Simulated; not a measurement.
**TiCH₂+ (doublet): PBE, r2SCAN, PBE0, B3LYP, wB97X-V, wB97M-V, B2PLYP over vertical gaps between states and displaced geometries, def2-SVP**

How well do these functionals follow the top wave-function level for TiCH₂+ (doublet) over vertical gaps between states and displaced geometries?

Computed with an electronic-structure code, Gaussian basis. Level: def2-SVP, all electrons in the functionals, frozen cores in the correlation of double hybrids and RPA.

To be run: PBE, r2SCAN, PBE0, B3LYP, wB97X-V, wB97M-V, B2PLYP, at charge 1, doublet; charge 1, quartet; displaced geometry v1; displaced geometry v2 (not every functional at every point).

11 further runs of the same task are left out: 5 that didn't finish, 6 set aside as unsound or not needed. Runs told in other sessions of the task aren't counted.

## 1. What is computed

The geometry is a PBE0/def2-TZVP stationary point (not a proven minimum).

4 atoms, charge 1, spin multiplicity 2.

Atoms are counted from 1 here; the program's logs count them from 0.

Bond lengths: Ti1–C2 1.861 Å, C2–H3 1.095 Å, C2–H4 1.095 Å. Angles: Ti1–C2–H3 123.5°, Ti1–C2–H4 123.5°, H3–C2–H4 112.9°.

No dispersion term is added; wB97X-V, wB97M-V hold VV10 nonlocal correlation. B3LYP takes the VWN-RPA correlation.

The geometry shown and the zero of energy belong to the point charge 1, doublet. The yardstick, UCCSD(T), and other wave-function levels (R restricted, U unrestricted, valence and pair active spaces) come from earlier runs.

## 2. PBE, charge 1, doublet

in.yaml reads:

```yaml
crystal:
  periodic: [false, false, false]
  atoms:
    - {symbol: Ti, position_ang: [0.000000, 0.000000, 0.441460]}
    - {symbol: C, position_ang: [0.000000, 0.000000, -1.419602]}
    - {symbol: H, position_ang: [0.000000, -0.912483, -2.024398]}
    - {symbol: H, position_ang: [0.000000, 0.912483, -2.024398]}
basis:
  gaussian: {orbitals: def2-SVP}
total_charge: 1
magnetization: {spin_polarized: true, initial_magnetization: 1}
hamiltonian: {xc: {name: PBE}}
output: {orbitals: {seedname: orbitals}}
```

The run is started by

```console
$ dft run in.yaml --threads 1 --pin off --events-out ev --progress --plain --max-ram 2393MiB
```

What it wrote (excerpt; [...] marks lines left out):

```text
Functional definition: PBE
  name "PBE"
  cite "Perdew, Burke & Ernzerhof, Phys. Rev. Lett. 77, 3865 (1996) doi:10.1103/PhysRevLett.77.3865"
  parent pbe
[...]
654 factors; their error is unknown
[...]
mean field -24163.07129922 eV, -887.9764919283 hartree, gradient 5.2e-6 eV, S^2 0.792820; 14 other end points of the search recorded, 0 dependent functions left out
reference -24163.07134212 eV, -887.9764935049 hartree; 15, 14 occupied and 40, 41 virtual orbitals, 654 factors
Total energy: -24163.07134212 eV, -887.9764935049 hartree
```

Wall time 29 s (1 thread of Arm Neoverse V1, shared host).

From the report: ⟨S²⟩ of the determinant 0.793 (pure doublet: 0.75).

## 3. PBE, charge 1, quartet

in.yaml: that of step 2 with these lines changed.

```diff
@@ -10,3 +10,3 @@
 total_charge: 1
-magnetization: {spin_polarized: true, initial_magnetization: 1}
+magnetization: {spin_polarized: true, initial_magnetization: 3}
 hamiltonian: {xc: {name: PBE}}
```

The command is unchanged.

What it wrote (excerpt; [...] marks lines left out):

```text
Functional definition: PBE
  name "PBE"
  cite "Perdew, Burke & Ernzerhof, Phys. Rev. Lett. 77, 3865 (1996) doi:10.1103/PhysRevLett.77.3865"
  parent pbe
[...]
654 factors; their error is unknown
[...]
mean field -24162.16694838 eV, -887.9432576480 hartree, gradient 6.1e-6 eV, S^2 3.752633; 5 other end points of the search recorded, 0 dependent functions left out
reference -24162.16699065 eV, -887.9432592012 hartree; 16, 13 occupied and 39, 42 virtual orbitals, 654 factors
Total energy: -24162.16699065 eV, -887.9432592012 hartree
```

Run time: 33 s. Hardware: 1 thread of Arm Neoverse V1, shared host.

From the report: ⟨S²⟩ of the determinant 3.753 (pure quartet: 3.75).

From charge 1, doublet: +20.9 kcal/mol.

## 4. PBE, displaced geometry v1

in.yaml reads:

```yaml
crystal:
  periodic: [false, false, false]
  atoms:
    - {symbol: Ti, position_ang: [0.000300, 0.002749, 0.444890]}
    - {symbol: C, position_ang: [-0.000533, -0.013393, -1.427325]}
    - {symbol: H, position_ang: [0.047431, -0.866566, -2.074734]}
    - {symbol: H, position_ang: [-0.055346, 0.895586, -2.044932]}
basis:
  gaussian: {orbitals: def2-SVP}
total_charge: 1
magnetization: {spin_polarized: true, initial_magnetization: 1}
hamiltonian: {xc: {name: PBE}}
output: {orbitals: {seedname: orbitals}}
```

The command is unchanged.

What it wrote (excerpt; [...] marks lines left out):

```text
Functional definition: PBE
  name "PBE"
  cite "Perdew, Burke & Ernzerhof, Phys. Rev. Lett. 77, 3865 (1996) doi:10.1103/PhysRevLett.77.3865"
  parent pbe
[...]
654 factors; their error is unknown
[...]
mean field -24163.02255524 eV, -887.9747006200 hartree, gradient 4.2e-6 eV, S^2 0.799410; 10 other end points of the search recorded, 0 dependent functions left out
reference -24163.02259911 eV, -887.9747022325 hartree; 15, 14 occupied and 40, 41 virtual orbitals, 654 factors
Total energy: -24163.02259911 eV, -887.9747022325 hartree
```

Run time: 16 s. Hardware: 1 thread of Arm Neoverse V1, shared host.

From the report: ⟨S²⟩ of the determinant 0.799 (pure doublet: 0.75).

From charge 1, doublet: +1.1 kcal/mol.

## 5. PBE, displaced geometry v2

in.yaml reads:

```yaml
crystal:
  periodic: [false, false, false]
  atoms:
    - {symbol: Ti, position_ang: [0.033516, 0.000058, 0.438802]}
    - {symbol: C, position_ang: [-0.131359, 0.008432, -1.410666]}
    - {symbol: H, position_ang: [-0.054738, -0.936475, -2.023642]}
    - {symbol: H, position_ang: [0.028370, 0.833222, -2.005428]}
basis:
  gaussian: {orbitals: def2-SVP}
total_charge: 1
magnetization: {spin_polarized: true, initial_magnetization: 1}
hamiltonian: {xc: {name: PBE}}
output: {orbitals: {seedname: orbitals}}
```

Launched as before.

What it wrote (excerpt; [...] marks lines left out):

```text
Functional definition: PBE
  name "PBE"
  cite "Perdew, Burke & Ernzerhof, Phys. Rev. Lett. 77, 3865 (1996) doi:10.1103/PhysRevLett.77.3865"
  parent pbe
[...]
654 factors; their error is unknown
[...]
mean field -24162.90564959 eV, -887.9704044169 hartree, gradient 9.8e-6 eV, S^2 0.793553; 10 other end points of the search recorded, 0 dependent functions left out
reference -24162.90569171 eV, -887.9704059645 hartree; 15, 14 occupied and 40, 41 virtual orbitals, 654 factors
Total energy: -24162.90569171 eV, -887.9704059645 hartree
```

Wall time 17 s (1 thread of Arm Neoverse V1, shared host).

From the report: ⟨S²⟩ of the determinant 0.794 (pure doublet: 0.75).

From charge 1, doublet: +3.8 kcal/mol.

## 6. r2SCAN, charge 1, doublet

in.yaml reads:

```yaml
crystal:
  periodic: [false, false, false]
  atoms:
    - {symbol: Ti, position_ang: [0.000000, 0.000000, 0.441460]}
    - {symbol: C, position_ang: [0.000000, 0.000000, -1.419602]}
    - {symbol: H, position_ang: [0.000000, -0.912483, -2.024398]}
    - {symbol: H, position_ang: [0.000000, 0.912483, -2.024398]}
basis:
  gaussian: {orbitals: def2-SVP}
total_charge: 1
magnetization: {spin_polarized: true, initial_magnetization: 1}
hamiltonian: {xc: {name: r2SCAN}}
```

Launched as before.

What it wrote (excerpt; [...] marks lines left out):

```text
Functional definition: r2SCAN
  name "r2SCAN"
  cite "Furness, Kaplan, Ning, Perdew & Sun, J. Phys. Chem. Lett. 11, 8208 (2020) doi:10.1021/acs.jpclett.0c02405"
  cite "Furness, Kaplan, Ning, Perdew & Sun, J. Phys. Chem. Lett. 11, 9248 (2020) doi:10.1021/acs.jpclett.0c03077"
  parent r2scan
[...]
654 factors; their error is unknown
[...]
mean field -24169.14778189 eV, -888.1997985477 hartree, gradient 3.9e-6 eV, S^2 0.991155; 20 other end points of the search recorded, 0 dependent functions left out
reference -24169.14779845 eV, -888.1997991564 hartree; 15, 14 occupied and 40, 41 virtual orbitals, 654 factors
Total energy: -24169.14779845 eV, -888.1997991564 hartree
```

Wall time 97 s (1 thread of Arm Neoverse V1, shared host).

From the report: ⟨S²⟩ of the determinant 0.991 (pure doublet: 0.75).

## 7. r2SCAN, charge 1, quartet

in.yaml: that of step 6 with these lines changed.

```diff
@@ -10,3 +10,4 @@
 total_charge: 1
-magnetization: {spin_polarized: true, initial_magnetization: 1}
+magnetization: {spin_polarized: true, initial_magnetization: 3}
 hamiltonian: {xc: {name: r2SCAN}}
+output: {forces: true}
```

The command is unchanged.

What it wrote:

```text
Functional definition: r2SCAN
  name "r2SCAN"
  cite "Furness, Kaplan, Ning, Perdew & Sun, J. Phys. Chem. Lett. 11, 8208 (2020) doi:10.1021/acs.jpclett.0c02405"
  cite "Furness, Kaplan, Ning, Perdew & Sun, J. Phys. Chem. Lett. 11, 9248 (2020) doi:10.1021/acs.jpclett.0c03077"
  parent r2scan
  parameter k0 = 0.174
  parameter k1 = 0.065
  parameter a1 = 4.9479
  exchange = r2scan_x(k0 = k0, k1 = k1, a1 = a1)
  correlation = r2scan_c
654 factors; their error is unknown
mean field evaluation 1: about -24157.3845 eV, gradient 4.5e1 eV
mean field evaluation 2: about -24122.5694 eV, gradient 7.2e1 eV
mean field evaluation 4: about -24167.6884 eV, gradient 1.1e1 eV
mean field evaluation 8: about -24168.5007 eV, gradient 1.8e-1 eV
mean field evaluation 16: about -24168.4740 eV, gradient 8.1e-5 eV
mean field evaluation 32: about -24168.5005 eV, gradient 5.2e-5 eV
mean field evaluation 64: about -24168.4339 eV, gradient 1.2e-4 eV
mean field evaluation 96: about -24168.4645 eV, gradient 1.9e-5 eV
mean field evaluation 128: about -24168.4492 eV, gradient 5.9e-1 eV
mean field evaluation 160: about -24168.4754 eV, gradient 2.5e0 eV
mean field evaluation 192: about -24168.2112 eV, gradient 1.1e0 eV
mean field -24168.50047289 eV, -888.1760103808 hartree, gradient 1.0e-8 eV, S^2 3.755808; 20 other end points of the search recorded, 0 dependent functions left out
the calculation of the forces begins
reference -24168.50048653 eV, -888.1760108818 hartree; 16, 13 occupied and 39, 42 virtual orbitals, 654 factors
WARN: the results are in doubt because the forces break the atoms' symmetry
Total energy: -24168.50048653 eV, -888.1760108818 hartree
Atom 0 at     0.000000     0.000000     0.441460 Å, force     0.000000     0.158642     3.308726 eV/Å
Atom 1 at     0.000000     0.000000    -1.419602 Å, force    -0.000000    -0.408975    -2.498129 eV/Å
Atom 2 at     0.000000    -0.912483    -2.024398 Å, force     0.000000    -0.105098    -0.484117 eV/Å
Atom 3 at     0.000000     0.912483    -2.024398 Å, force     0.000000     0.355431    -0.326480 eV/Å
Dipole moment:    -0.000000    -0.086847     0.605017 e Å
In doubt: the forces break the atoms' symmetry
```

It took 1.8 min on 1 thread of Arm Neoverse V1, shared host.

From the report: ⟨S²⟩ of the determinant 3.756 (pure quartet: 3.75). The program marks this result as in doubt; its last lines say why.

From charge 1, doublet: +14.9 kcal/mol.

## 8. r2SCAN, displaced geometry v1

in.yaml reads:

```yaml
crystal:
  periodic: [false, false, false]
  atoms:
    - {symbol: Ti, position_ang: [0.000300, 0.002749, 0.444890]}
    - {symbol: C, position_ang: [-0.000533, -0.013393, -1.427325]}
    - {symbol: H, position_ang: [0.047431, -0.866566, -2.074734]}
    - {symbol: H, position_ang: [-0.055346, 0.895586, -2.044932]}
basis:
  gaussian: {orbitals: def2-SVP}
total_charge: 1
magnetization: {spin_polarized: true, initial_magnetization: 1}
hamiltonian: {xc: {name: r2SCAN}}
output: {forces: true}
```

Launched as before.

What it wrote:

```text
Functional definition: r2SCAN
  name "r2SCAN"
  cite "Furness, Kaplan, Ning, Perdew & Sun, J. Phys. Chem. Lett. 11, 8208 (2020) doi:10.1021/acs.jpclett.0c02405"
  cite "Furness, Kaplan, Ning, Perdew & Sun, J. Phys. Chem. Lett. 11, 9248 (2020) doi:10.1021/acs.jpclett.0c03077"
  parent r2scan
  parameter k0 = 0.174
  parameter k1 = 0.065
  parameter a1 = 4.9479
  exchange = r2scan_x(k0 = k0, k1 = k1, a1 = a1)
  correlation = r2scan_c
654 factors; their error is unknown
mean field evaluation 1: about -24140.5415 eV, gradient 7.0e1 eV
mean field evaluation 2: about -23729.7135 eV, gradient 2.0e2 eV
mean field evaluation 4: about -24166.8247 eV, gradient 1.8e1 eV
mean field evaluation 8: about -24168.5973 eV, gradient 1.4e0 eV
mean field evaluation 16: about -24169.1418 eV, gradient 1.0e-1 eV
mean field evaluation 32: about -24169.1172 eV, gradient 8.0e-6 eV
mean field evaluation 64: about -24169.0808 eV, gradient 1.1e0 eV
mean field -24169.11716976 eV, -888.1986735728 hartree, gradient 2.5e-8 eV, S^2 1.022987; 10 other end points of the search recorded, 0 dependent functions left out
the calculation of the forces begins
reference -24169.11718708 eV, -888.1986742090 hartree; 15, 14 occupied and 40, 41 virtual orbitals, 654 factors
Total energy: -24169.11718708 eV, -888.1986742090 hartree
Atom 0 at     0.000300     0.002749     0.444890 Å, force    -0.000487     0.015808    -0.554692 eV/Å
Atom 1 at    -0.000533    -0.013393    -1.427325 Å, force    -0.045932     0.757138     1.098135 eV/Å
Atom 2 at     0.047431    -0.866566    -2.074734 Å, force     0.065385    -1.122938    -0.592100 eV/Å
Atom 3 at    -0.055346     0.895586    -2.044932 Å, force    -0.018966     0.349992     0.048657 eV/Å
Dipole moment:    -0.000268     0.010504     0.916280 e Å
```

It took 53 s on 1 thread of Arm Neoverse V1, shared host.

From the report: ⟨S²⟩ of the determinant 1.023 (pure doublet: 0.75).

From charge 1, doublet: +0.7 kcal/mol.

## 9. r2SCAN, displaced geometry v2

in.yaml reads:

```yaml
crystal:
  periodic: [false, false, false]
  atoms:
    - {symbol: Ti, position_ang: [0.033516, 0.000058, 0.438802]}
    - {symbol: C, position_ang: [-0.131359, 0.008432, -1.410666]}
    - {symbol: H, position_ang: [-0.054738, -0.936475, -2.023642]}
    - {symbol: H, position_ang: [0.028370, 0.833222, -2.005428]}
basis:
  gaussian: {orbitals: def2-SVP}
total_charge: 1
magnetization: {spin_polarized: true, initial_magnetization: 1}
hamiltonian: {xc: {name: r2SCAN}}
```

The command is unchanged.

What it wrote (excerpt; [...] marks lines left out):

```text
Functional definition: r2SCAN
  name "r2SCAN"
  cite "Furness, Kaplan, Ning, Perdew & Sun, J. Phys. Chem. Lett. 11, 8208 (2020) doi:10.1021/acs.jpclett.0c02405"
  cite "Furness, Kaplan, Ning, Perdew & Sun, J. Phys. Chem. Lett. 11, 9248 (2020) doi:10.1021/acs.jpclett.0c03077"
  parent r2scan
[...]
654 factors; their error is unknown
[...]
mean field -24168.99097505 eV, -888.1940360025 hartree, gradient 8.4e-6 eV, S^2 0.994463; 10 other end points of the search recorded, 0 dependent functions left out
reference -24168.99099137 eV, -888.1940366022 hartree; 15, 14 occupied and 40, 41 virtual orbitals, 654 factors
Total energy: -24168.99099137 eV, -888.1940366022 hartree
```

It took 39 s on 1 thread of Arm Neoverse V1, shared host.

From the report: ⟨S²⟩ of the determinant 0.994 (pure doublet: 0.75).

From charge 1, doublet: +3.6 kcal/mol.

## 10. PBE0, charge 1, doublet

in.yaml reads:

```yaml
crystal:
  periodic: [false, false, false]
  atoms:
    - {symbol: Ti, position_ang: [0.000000, 0.000000, 0.441460]}
    - {symbol: C, position_ang: [0.000000, 0.000000, -1.419602]}
    - {symbol: H, position_ang: [0.000000, -0.912483, -2.024398]}
    - {symbol: H, position_ang: [0.000000, 0.912483, -2.024398]}
basis:
  gaussian: {orbitals: def2-SVP}
total_charge: 1
magnetization: {spin_polarized: true, initial_magnetization: 1}
hamiltonian: {xc: {name: PBE0}}
output: {orbitals: {seedname: orbitals}}
```

The command is unchanged.

What it wrote (excerpt; [...] marks lines left out):

```text
Functional definition: PBE0
  name "PBE0"
  cite "Adamo & Barone, J. Chem. Phys. 110, 6158 (1999) doi:10.1063/1.478522"
  cite "Perdew, Burke & Ernzerhof, Phys. Rev. Lett. 77, 3865 (1996) doi:10.1103/PhysRevLett.77.3865"
  parent pbe
[...]
602 factors; integrals over basis functions are off by at most 1.4e-3 eV
[...]
mean field -24163.75001411 eV, -888.0014342404 hartree, gradient 6.1e-6 eV, S^2 1.076660; 5 other end points of the search recorded, 0 dependent functions left out
reference -24163.75004782 eV, -888.0014354792 hartree; 15, 14 occupied and 40, 41 virtual orbitals, 602 factors
Total energy: -24163.75004782 eV, -888.0014354792 hartree
```

Run time: 21 s. Hardware: 1 thread of Arm Neoverse V1, shared host.

From the report: ⟨S²⟩ of the determinant 1.077 (pure doublet: 0.75).

## 11. PBE0, charge 1, quartet

in.yaml: that of step 10 with these lines changed.

```diff
@@ -10,4 +10,4 @@
 total_charge: 1
-magnetization: {spin_polarized: true, initial_magnetization: 1}
+magnetization: {spin_polarized: true, initial_magnetization: 3}
 hamiltonian: {xc: {name: PBE0}}
-output: {orbitals: {seedname: orbitals}}
+output: {forces: true, orbitals: {seedname: orbitals}}
```

Same command.

What it wrote (excerpt; [...] marks lines left out):

```text
Functional definition: PBE0
  name "PBE0"
  cite "Adamo & Barone, J. Chem. Phys. 110, 6158 (1999) doi:10.1063/1.478522"
  cite "Perdew, Burke & Ernzerhof, Phys. Rev. Lett. 77, 3865 (1996) doi:10.1103/PhysRevLett.77.3865"
  parent pbe
[...]
602 factors; integrals over basis functions are off by at most 1.4e-3 eV
[...]
mean field -24163.17803702 eV, -887.9804144700 hartree, gradient 1.1e-8 eV, S^2 3.752691; 6 other end points of the search recorded, 0 dependent functions left out
[...]
WARN: the results are in doubt because the forces break the atoms' symmetry
[...]
Total energy: -24163.17807106 eV, -887.9804157212 hartree
Atom 0 at     0.000000     0.000000     0.441460 Å, force     0.000000     0.046895     3.617343 eV/Å
Atom 1 at     0.000000     0.000000    -1.419602 Å, force    -0.000000    -0.117001    -2.744735 eV/Å
Atom 2 at     0.000000    -0.912483    -2.024398 Å, force     0.000000    -0.144504    -0.460893 eV/Å
Atom 3 at     0.000000     0.912483    -2.024398 Å, force     0.000000     0.214610    -0.411715 eV/Å
Dipole moment:    -0.000000    -0.024409     0.733796 e Å
In doubt: the forces break the atoms' symmetry
```

It took 25 s on 1 thread of Arm Neoverse V1, shared host.

From the report: ⟨S²⟩ of the determinant 3.753 (pure quartet: 3.75). Mind the lines of doubt at the end of the log.

From charge 1, doublet: +13.2 kcal/mol.

## 12. PBE0, displaced geometry v1

in.yaml reads:

```yaml
crystal:
  periodic: [false, false, false]
  atoms:
    - {symbol: Ti, position_ang: [0.000300, 0.002749, 0.444890]}
    - {symbol: C, position_ang: [-0.000533, -0.013393, -1.427325]}
    - {symbol: H, position_ang: [0.047431, -0.866566, -2.074734]}
    - {symbol: H, position_ang: [-0.055346, 0.895586, -2.044932]}
basis:
  gaussian: {orbitals: def2-SVP}
total_charge: 1
magnetization: {spin_polarized: true, initial_magnetization: 1}
hamiltonian: {xc: {name: PBE0}}
output: {forces: true, orbitals: {seedname: orbitals}}
```

The command is unchanged.

What it wrote:

```text
Functional definition: PBE0
  name "PBE0"
  cite "Adamo & Barone, J. Chem. Phys. 110, 6158 (1999) doi:10.1063/1.478522"
  cite "Perdew, Burke & Ernzerhof, Phys. Rev. Lett. 77, 3865 (1996) doi:10.1103/PhysRevLett.77.3865"
  parent pbe
  parameter a = 0.25
  parameter kappa = 0.804
  parameter beta = 0.06672455060314922
  exchange = (1 - a)*pbe_x(kappa = kappa, mu = beta*pi^2/3) + a*exact_x
  correlation = pbe_c(beta = beta)
600 factors; integrals over basis functions are off by at most 1.6e-3 eV
mean field evaluation 1: about -24136.3601 eV, gradient 6.8e1 eV
mean field evaluation 2: about -23747.5311 eV, gradient 2.0e2 eV
mean field evaluation 4: about -24161.4241 eV, gradient 1.7e1 eV
mean field evaluation 8: about -24163.1497 eV, gradient 5.7e-1 eV
mean field evaluation 16: about -24163.2415 eV, gradient 2.5e-1 eV
mean field evaluation 32: about -24163.7242 eV, gradient 3.2e-3 eV
mean field evaluation 64: about -24163.7166 eV, gradient 4.8e-1 eV
mean field -24163.72419618 eV, -888.0004854489 hartree, gradient 9.0e-8 eV, S^2 1.109987; 6 other end points of the search recorded, 0 dependent functions left out
the calculation of the forces begins
reference -24163.72423066 eV, -888.0004867162 hartree; 15, 14 occupied and 40, 41 virtual orbitals, 600 factors
Total energy: -24163.72423066 eV, -888.0004867162 hartree
Atom 0 at     0.000300     0.002749     0.444890 Å, force     0.000021     0.012464    -0.250099 eV/Å
Atom 1 at    -0.000533    -0.013393    -1.427325 Å, force    -0.047481     0.775491     0.760714 eV/Å
Atom 2 at     0.047431    -0.866566    -2.074734 Å, force     0.063612    -1.091234    -0.573547 eV/Å
Atom 3 at    -0.055346     0.895586    -2.044932 Å, force    -0.016152     0.303279     0.062933 eV/Å
Dipole moment:    -0.000365     0.012550     0.923822 e Å
```

Wall time 18 s (1 thread of Arm Neoverse V1, shared host).

From the report: ⟨S²⟩ of the determinant 1.110 (pure doublet: 0.75).

From charge 1, doublet: +0.6 kcal/mol.

## 13. PBE0, displaced geometry v2

in.yaml reads:

```yaml
crystal:
  periodic: [false, false, false]
  atoms:
    - {symbol: Ti, position_ang: [0.033516, 0.000058, 0.438802]}
    - {symbol: C, position_ang: [-0.131359, 0.008432, -1.410666]}
    - {symbol: H, position_ang: [-0.054738, -0.936475, -2.023642]}
    - {symbol: H, position_ang: [0.028370, 0.833222, -2.005428]}
basis:
  gaussian: {orbitals: def2-SVP}
total_charge: 1
magnetization: {spin_polarized: true, initial_magnetization: 1}
hamiltonian: {xc: {name: PBE0}}
output: {orbitals: {seedname: orbitals}}
```

The command is unchanged.

What it wrote (excerpt; [...] marks lines left out):

```text
Functional definition: PBE0
  name "PBE0"
  cite "Adamo & Barone, J. Chem. Phys. 110, 6158 (1999) doi:10.1063/1.478522"
  cite "Perdew, Burke & Ernzerhof, Phys. Rev. Lett. 77, 3865 (1996) doi:10.1103/PhysRevLett.77.3865"
  parent pbe
[...]
600 factors; integrals over basis functions are off by at most 1.3e-3 eV
[...]
mean field -24163.59206757 eV, -887.9956298122 hartree, gradient 9.7e-6 eV, S^2 1.079052; 6 other end points of the search recorded, 0 dependent functions left out
reference -24163.59210073 eV, -887.9956310309 hartree; 15, 14 occupied and 40, 41 virtual orbitals, 600 factors
Total energy: -24163.59210073 eV, -887.9956310309 hartree
```

Wall time 13 s (1 thread of Arm Neoverse V1, shared host).

From the report: ⟨S²⟩ of the determinant 1.079 (pure doublet: 0.75).

From charge 1, doublet: +3.6 kcal/mol.

[end of part 1 of 3]
